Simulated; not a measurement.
# TaN: stress in a strained cell, part 2 of 2

TaN is deformed so: zz strain of -2 %. What stress and forces result, by LAPW, PAW and all-electron datasets made for the crystal?

DFT PBE; a database cell (COD). «Crystal datasets» are all-electron PAW datasets made for this crystal.

## 5. All-electron PAW on datasets made for the crystal

input.yaml reads:

```yaml
crystal:
  lattice:
    - [5.1960008669, 0.0, 0.0]
    - [-2.5980004334, 4.4998687488, 0.0]
    - [0.0, 0.0, 2.85278]
  atoms:
    - { symbol: Ta, position: [0.3333333333, 0.6666666667, 0.5] }
    - { symbol: Ta, position: [0.6666666667, 0.3333333333, 0.5] }
    - { symbol: Ta, position: [0.0, 0.0, 0.0] }
    - { symbol: "N", position: [0.39285, 0.0, 0.0] }
    - { symbol: "N", position: [0.60715, 0.60715, 0.0] }
    - { symbol: "N", position: [0.0, 0.39285, 0.0] }
kpoints:
  mp_grid: { grid: [6, 6, 9] }
scf:
  occupations: { method: fermi_dirac, width: 0.01 }
hamiltonian:
  xc: pbe
  pseudopotentials: { kind: all_electron, datasets: crystal }
output:
  forces: true
  stress: true
  eigenvalues: true
  efg: { contact_densities: true }
```

Started as:

```bash
$ dft run input.yaml --threads 2 --pin off --max-ram 6144MiB --backend cpu --events-out ev --progress --plain --runs-dir out
```

The program printed:

```text
hamiltonian.pseudopotentials.datasets: crystal makes datasets for this crystal and solves the spheres of its atoms anew in each pass: cutoff 520.0 eV, the density's 2080.0 eV; for an error of 0.50 meV an atom under PBE, 3.0 meV for the cell; an energy difference from a run of another recipe may be off by several times the error for the cell, under r2SCAN by more, where some 0.1 meV an atom stays at smaller errors; N in spheres of 0.831 Å, 5 of its electrons in bands; Ta in spheres of 1.201 Å, 27 of its electrons in bands
band count auto-derived: 64 (N_el = 96.0; filled up to band 48; 58 by the electrons, moments and atoms)
Ta: output.efg is read without spin–orbit coupling, which moves field gradients at and beside such atoms by some per cent and up to a factor of two; PAW files take it under magnetization.noncollinear and magnetization.spin_orbit
Engine: dft
Pseudopotentials: kind: all_electron
Pseudopotential: Ta, paw, valence charge 27, recommended cutoff 520 eV (normal), Koelling and Harmon's equation, gaussian nucleus
Pseudopotential: N, paw, valence charge 5, recommended cutoff 520 eV (normal), Koelling and Harmon's equation, gaussian nucleus
Functional definition: PBE
  parameter kappa = 0.804
  parameter beta = 0.06672455060314922
  exchange = pbe_x(kappa = kappa, mu = beta*pi^2/3)
  correlation = pbe_c(beta = beta)
Crystal: 6 atoms, lattice volume = 66.702 Å³
Basis set: ecut = 520 eV, 1787 PW (Γ), exchange–correlation on 80×80×48 points (8 copies of the dense FFT grid, shifted against one another)
Bands: 64, of which v1, the nominal top of the filled ones, is band 48 counted from 1 (47 counted from 0)
Symmetry: 12 space group operations
Space group: P-62m (ITA 189), of the structure as read, at distance tolerance 4.1e-5 Å
k-points: 35 of 324 (time reversal used)
Non-local potential: Ta, projectors of the file, l = 0: 2, l = 1: 2, l = 2: 1, l = 3: 2
Non-local potential: N, projectors of the file, l = 0: 1, l = 1: 1
PAW form: soft (Blöchl's): semilocal exchange-correlation on the pseudo side does not see the compensation charge
PAW one-centre angular grid: Ta, 590 points (default); XC on its mesh's 1779 points in the sphere
PAW one-centre angular grid: N, 110 points (default); XC on its mesh's 1895 points in the sphere
Initial density: superposition of atomic densities (neutral atoms: chi_scale 0, normalization atom)
Initial wavefunctions: pseudopotential atomic-orbital guess
Functional: x = pbe(κ = 0.804, μ = 0.2195149727645171), c = pbe(β = 0.06672455060314922)
iter 1 solved again at ethr=3.82e-2 eV; its pass at ethr=1.00e-1 eV (dr2=3.67e1 eV) is discarded
SCF iter   1: F=—  HF=-1278193.963111 eV  |F-HF|=—  |Δ(HF+E_count)|=         —  Δρ=2.15e-1  dr2=3.57e1  ethr=3.82e-2  ⟨swp⟩=2.0  Hψ=10562  notcnv=0
preconditioner: auto → Resta (q_TF=auto, 2.899 Å⁻¹)  ε∞=4.4  [insulator: Δε(μ)=0.419 eV  Ē_g=23.414 eV  σ=0.010 eV  W_gap=0.53  n_scr=32 (ndim 8)  ℏωp=43.1 eV  f_vac=0.000  D(μ)=2.91/eV (n_scr^D=32)  ε∞_Penn≈4.4]
iter 2 solved again at ethr=1.40e-3 eV; its pass at ethr=3.72e-2 eV (dr2=1.34e0 eV) is discarded
SCF iter   2: F=—  HF=-1278184.994975 eV  |F-HF|=—  |Δ(HF+E_count)|=    8.97e0  Δρ=5.44e-2  dr2=1.34e0  ethr=1.40e-3  ⟨swp⟩=2.1  Hψ=9818  notcnv=0
preconditioner: auto → Kerker (q_TF=auto, 2.899 Å⁻¹)  [metal: Δε(μ)=0.016 eV  Ē_g=24.076 eV  σ=0.010 eV  W_gap=0.36  n_scr=32 (ndim 8)  ℏωp=43.1 eV  f_vac=0.000  D(μ)=3.68/eV (n_scr^D=32)]
SCF iter   3: F=—  HF=-1278184.637576 eV  |F-HF|=—  |Δ(HF+E_count)|=   3.57e-1  Δρ=3.32e-2  dr2=4.33e-1  ethr=1.40e-3  ⟨swp⟩=2.1  Hψ=4484  notcnv=0  defer=1
SCF iter   4: F=—  HF=-1278184.570350 eV  |F-HF|=—  |Δ(HF+E_count)|=   6.72e-2  Δρ=1.35e-2  dr2=5.48e-2  ethr=4.51e-4  ⟨swp⟩=3.3  Hψ=5276  notcnv=0  defer=1
SCF iter   5: F=—  HF=-1278184.570556 eV  |F-HF|=—  |Δ(HF+E_count)|=   2.06e-4  Δρ=3.33e-3  dr2=4.30e-3  ethr=5.71e-5  ⟨swp⟩=3.1  Hψ=5576  notcnv=0
SCF iter   6: F=—  HF=-1278184.573353 eV  |F-HF|=—  |Δ(HF+E_count)|=   2.80e-3  Δρ=6.36e-4  dr2=2.11e-4  ethr=4.48e-6  ⟨swp⟩=3.4  Hψ=4674  notcnv=0  defer=1
SCF iter   7: F=—  HF=-1278184.573377 eV  |F-HF|=—  |Δ(HF+E_count)|=   2.39e-5  Δρ=2.75e-4  dr2=5.29e-5  ethr=2.19e-7  ⟨swp⟩=3.0  Hψ=4813  notcnv=0
SCF iter   8: F=—  HF=-1278184.573355 eV  |F-HF|=—  |Δ(HF+E_count)|=   2.21e-5  Δρ=1.05e-4  dr2=1.04e-5  ethr=5.51e-8  ⟨swp⟩=2.2  Hψ=3934  notcnv=0
SCF iter   9: F=—  HF=-1278184.573352 eV  |F-HF|=—  |Δ(HF+E_count)|=   2.55e-6  Δρ=4.50e-5  dr2=1.79e-6  ethr=1.09e-8  ⟨swp⟩=3.0  Hψ=4241  notcnv=0
SCF iter  10: F=—  HF=-1278184.573352 eV  |F-HF|=—  |Δ(HF+E_count)|=   8.55e-7  Δρ=1.84e-5  dr2=2.99e-7  ethr=1.86e-9  ⟨swp⟩=3.0  Hψ=4172  notcnv=0
SCF iter  11: F=-1278184.573352 eV  HF=-1278184.573352 eV  |F-HF|=1.68e-8  |Δ(HF+E_count)|=   2.77e-8  Δρ=5.86e-6  dr2=3.20e-8  ethr=3.12e-10  ⟨swp⟩=3.0  Hψ=4084  notcnv=0
SCF 1 converged in 11 iterations: F = -1278184.573351 eV  dr2 = 3.20e-8
  Residual-converged pass: ⟨swp⟩=3.0  Hψ=4209  notcnv=0  max |occ|·‖R‖ = 6.6e-6 eV (tolerance 6.7e-6 eV)  dr2=3.20e-8  dr2_onsite=3.37e-8  max |Δocc| = 2.1e-10
SCF converged after 11 iterations
Free energy (F): -1278184.573351 eV
Harris-Foulkes:  -1278184.573351 eV  (|F-HF|=1.68e-8)
Internal energy: -1278184.572861 eV  (E = F + TS)
E sigma→0 (E₀):  -1278184.573106 eV
Entropy (-TS):   -0.000490 eV (-0.082 meV/atom)
Past the cutoff: the bands carry plane waves up to 1.75 times it, of which those up to 1.5 times it add -0.000304 eV an atom, each by itself; the spheres take 0.000164 eV an atom off the energy for waves past 1.75 times it
By the cutoff:   a pressure is off by up to 0.007 GPa (1.2 times the spheres' own share and the shells' term, over an atom's volume, and 0.004 GPa: a bound that held against runs at twice the plane waves)
Past the cutoffs: a stress includes 0.0023 GPa for waves and charges beyond them, in addition to the slope of what the spheres take
In the spheres:  the bands' charges fall short by 1.3e-6 e at most (sound up to 1e-3)
Fermi energy:    25.218470 eV
--- Per-component energies (eV) ---
  The terms above E_closure are by the made datasets' own strengths, without shells solved beside the bands.
--- Forces (eV/Å), atoms counted from 1 ---
  atom   1  Ta     0.00000000    -0.00000000     0.00000000
  atom   2  Ta    -0.00000000     0.00000000     0.00000000
  atom   3  Ta     0.00000000     0.00000000     0.00000000
  atom   4  N     -0.01847043     0.00000000     0.00000000
  atom   5  N      0.00923521     0.01599586     0.00000000
  atom   6  N      0.00923521    -0.01599586     0.00000000
  max |Σ_I F_I| component: 1.91e-16 eV/Å
--- Stress (GPa, compression-positive) ---
        9.193529      -0.000000       0.000000
       -0.000000       9.193529       0.000000
        0.000000       0.000000      18.602682
  P = ⅓ Tr σ = 12.3299 GPa (123.299 kbar)
--- PAW observables at the nuclei: V_zz in 10²¹ V/m², potentials from the cell's mean, atoms counted from 1 ---
  atom   1  Ta V_zz =   -20.194643   η = 0.0000   by run symmetry: allowed
            electrostatic potential = -14499.809282 V   contact ρ = 8150580.004197 e/Å³
  atom   2  Ta V_zz =   -20.194643   η = -0.0000   by run symmetry: allowed
            electrostatic potential = -14499.809282 V   contact ρ = 8150580.004197 e/Å³
  atom   3  Ta V_zz =    +8.399947   η = 0.0000   by run symmetry: allowed
            electrostatic potential = -14500.389314 V   contact ρ = 8150641.463258 e/Å³
  atom   4  N  V_zz =    -1.251701   η = 0.1251   by run symmetry: allowed
            electrostatic potential = -529.214069 V   contact ρ = 1414.224139 e/Å³
  atom   5  N  V_zz =    -1.251701   η = 0.1251   by run symmetry: allowed
            electrostatic potential = -529.214069 V   contact ρ = 1414.224139 e/Å³
  atom   6  N  V_zz =    -1.251701   η = 0.1251   by run symmetry: allowed
            electrostatic potential = -529.214069 V   contact ρ = 1414.224139 e/Å³
--- Band table (eV; the first three rows and the last of 35) ---
  k-point 0: bands = ["-44.0998", "-44.0541", "-43.4503", "-10.9649", "-10.9649", "-10.6019", "-10.6019", "-10.3509", "-10.2413", "-10.1365", "-10.1365", "-9.4327", "4.1295", "4.1315", "4.1315", "4.1533", "4.1546", "4.1546", "4.1553", "4.1553", "4.1667", "4.1667", "4.1869", "4.1905", "4.2006", "4.2193", "4.6998", "4.7393", "4.7692", "4.7692", "4.7747", "4.7747", "4.8391", "6.7658", "9.4842", "9.4842", "15.6864", "18.5151", "18.5151", "18.6096", "19.5203", "19.5203", "20.0440", "20.0440", "20.9264", "21.9753", "23.1261", "24.2327", "24.2327", "26.0348", "26.0348", "26.8181", "27.3208", "27.3208", "27.6447", "28.5929", "28.5929", "30.6140"]
  k-point 1: bands = ["-44.0930", "-44.0475", "-43.4444", "-10.9443", "-10.9443", "-10.5809", "-10.5809", "-10.4779", "-10.3554", "-10.1336", "-10.1336", "-9.5311", "4.1330", "4.1330", "4.1331", "4.1535", "4.1535", "4.1539", "4.1609", "4.1609", "4.1650", "4.1650", "4.1871", "4.1906", "4.1932", "4.2120", "4.7021", "4.7395", "4.7681", "4.7681", "4.7782", "4.7782", "4.8319", "7.0097", "9.4205", "9.4205", "16.1266", "18.3257", "18.3257", "18.8311", "19.3329", "19.3329", "19.9995", "19.9995", "20.3175", "22.3495", "23.7638", "23.8020", "23.8020", "26.5623", "26.5623", "27.0459", "27.3522", "27.3522", "27.8819", "28.6269", "28.6269", "30.4787"]
  k-point 2: bands = ["-44.0758", "-44.0310", "-43.4295", "-10.8916", "-10.8916", "-10.7882", "-10.6359", "-10.5255", "-10.5255", "-10.1284", "-10.1284", "-9.7740", "4.1298", "4.1298", "4.1401", "4.1552", "4.1572", "4.1572", "4.1635", "4.1635", "4.1736", "4.1736", "4.1750", "4.1877", "4.1909", "4.1950", "4.7066", "4.7402", "4.7654", "4.7654", "4.7873", "4.7873", "4.8148", "7.6575", "9.2493", "9.2493", "17.2900", "17.7975", "17.7975", "18.5117", "19.0955", "19.0955", "19.7827", "19.7827", "19.8743", "23.3554", "23.3554", "23.6894", "25.1691", "26.6751", "26.6751", "27.4592", "27.4592", "27.7094", "28.5025", "29.1145", "29.1145", "30.2561"]
  k-point 34: bands = ["-44.0216", "-44.0216", "-43.4013", "-11.2497", "-11.2497", "-10.8579", "-10.6013", "-10.6013", "-10.3569", "-10.1835", "-10.1180", "-10.1180", "4.1040", "4.1256", "4.1256", "4.1578", "4.1624", "4.1624", "4.1690", "4.1690", "4.1726", "4.1726", "4.1865", "4.1954", "4.1954", "4.1998", "4.7086", "4.7410", "4.7599", "4.7599", "4.7868", "4.8041", "4.8041", "8.5836", "9.2588", "9.2588", "16.9365", "16.9365", "17.8344", "17.8965", "17.8965", "18.4422", "18.6147", "21.0031", "21.0031", "22.7121", "22.7121", "23.5806", "27.5380", "27.5380", "27.7384", "28.0857", "28.0857", "29.0319", "29.4200", "29.4200", "30.8620", "31.4647"]
```

It took 53 s on 2 threads of Intel Xeon Platinum 8375C at 2.90GHz (Ice Lake), shared host; peak memory 1.4 GiB.

This run gives: pressure 12.33 GPa; no gap; largest force 0.018 eV/Å; Vzz Ta1 -20.19 (η = 0.00), Ta3 8.40 (η = 0.00), N4 -1.25 (η = 0.13) (10²¹ V/m²).

## 6. Stress and forces compared

Stress (GPa, compression positive):

```
          method    xx    yy     zz    yz    xz    xy
            LAPW  9.19  9.19  18.60  0.00  0.00  0.00
             PAW  9.20  9.20  18.58  0.00  0.00  0.00
crystal datasets  9.19  9.19  18.60  0.00  0.00  0.00
```

Forces (eV/Å):

```csv
atom,LAPW x,LAPW y,LAPW z,PAW x,PAW y,PAW z,crystal datasets x,crystal datasets y,crystal datasets z
Ta1,0.000,0.000,0.000,0.000,0.000,0.000,0.000,0.000,0.000
Ta2,0.000,0.000,0.000,0.000,0.000,0.000,0.000,0.000,0.000
Ta3,0.000,0.000,0.000,0.000,0.000,0.000,0.000,0.000,0.000
N4,-0.018,0.000,0.000,-0.007,0.000,0.000,-0.018,0.000,0.000
N5,0.009,0.016,0.000,0.004,0.006,0.000,0.009,0.016,0.000
N6,0.009,-0.016,0.000,0.004,-0.006,0.000,0.009,-0.016,0.000
```

| method | pressure (GPa) | largest force (eV/Å) | Vzz Ta1 (10²¹ V/m²) | Vzz Ta3 (10²¹ V/m²) | Vzz N4 (10²¹ V/m²) | SCF cycles, all passes |
| --- | --- | --- | --- | --- | --- | --- |
| LAPW | 12.33 | 0.018 | – | – | – | 11 |
| PAW | 12.33 | 0.007 | -22.01 | 11.24 | -1.28 | 7 |
| crystal datasets | 12.33 | 0.018 | -20.19 | 8.40 | -1.25 | 11 |

## 7. Summary of results

The summary covers parts 1 to 2.

```
                                 quantity                                              value
                                 pressure  LAPW 12.33, PAW 12.33, crystal datasets 12.33 GPa
largest shear or deviatoric stress (LAPW)                                           6.27 GPa
```

The largest part of the stress beyond the pressure is 6.27 GPa in size, in the zz component; the atoms are carried along and not relaxed. No run of the undeformed cell stands beside it, so the pressure holds what the given cell had before the change. PAW: stress within 0.02 GPa of LAPW. Crystal datasets: stress within 0.01 GPa of LAPW. Spin-orbit coupling is left out, though the cell holds Ta; in elements this heavy it can shift bands and gaps by tenths of an eV.
